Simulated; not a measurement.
A run of the program:

File input.yaml:

```yaml
crystal:
  lattice:
    - [-2.017, 2.017, 6.868]
    - [2.017, -2.017, 6.868]
    - [2.017, 2.017, -6.868]
  atoms:
    - { symbol: Bi, position: [0.016155, -0.00012, 0.020766] }
    - { symbol: Ce, position: [0.654996, 0.652073, 0.00021], spin: 1.0 }
    - { symbol: Ce, position: [0.34771, 0.341505, 0.001922], spin: 1.0 }
    - { symbol: O, position: [0.729307, 0.245067, 0.479925] }
    - { symbol: O, position: [0.252965, 0.750445, 0.497958] }
hamiltonian:
  xc: pbesol
  pseudopotentials: { kind: paw }
magnetization:
  spin_polarized: true
kpoints:
  mp_grid: { grid: [9, 9, 9] }
scf:
  occupations: { method: fermi_dirac, width: 0.05 }
output:
  forces: true
  stress: true
  eigenvalues: true
```

Potentials or basis: built-in PAW.

Run with:

```sh
$ dft run input.yaml --threads 2 --pin off --max-ram 5632MiB --backend cpu --events-out ev --progress --plain --runs-dir out
```

Hardware: 2 threads of Arm Neoverse V1 (shared host).

Task: Estimate the wall time of this run.

Result: Wall time 11 min on 2 threads of Arm Neoverse V1, with other jobs on the host, peak memory 3.5 GiB. Counts: scf iterations 23, plane waves 2203, k points 365, bands 44.
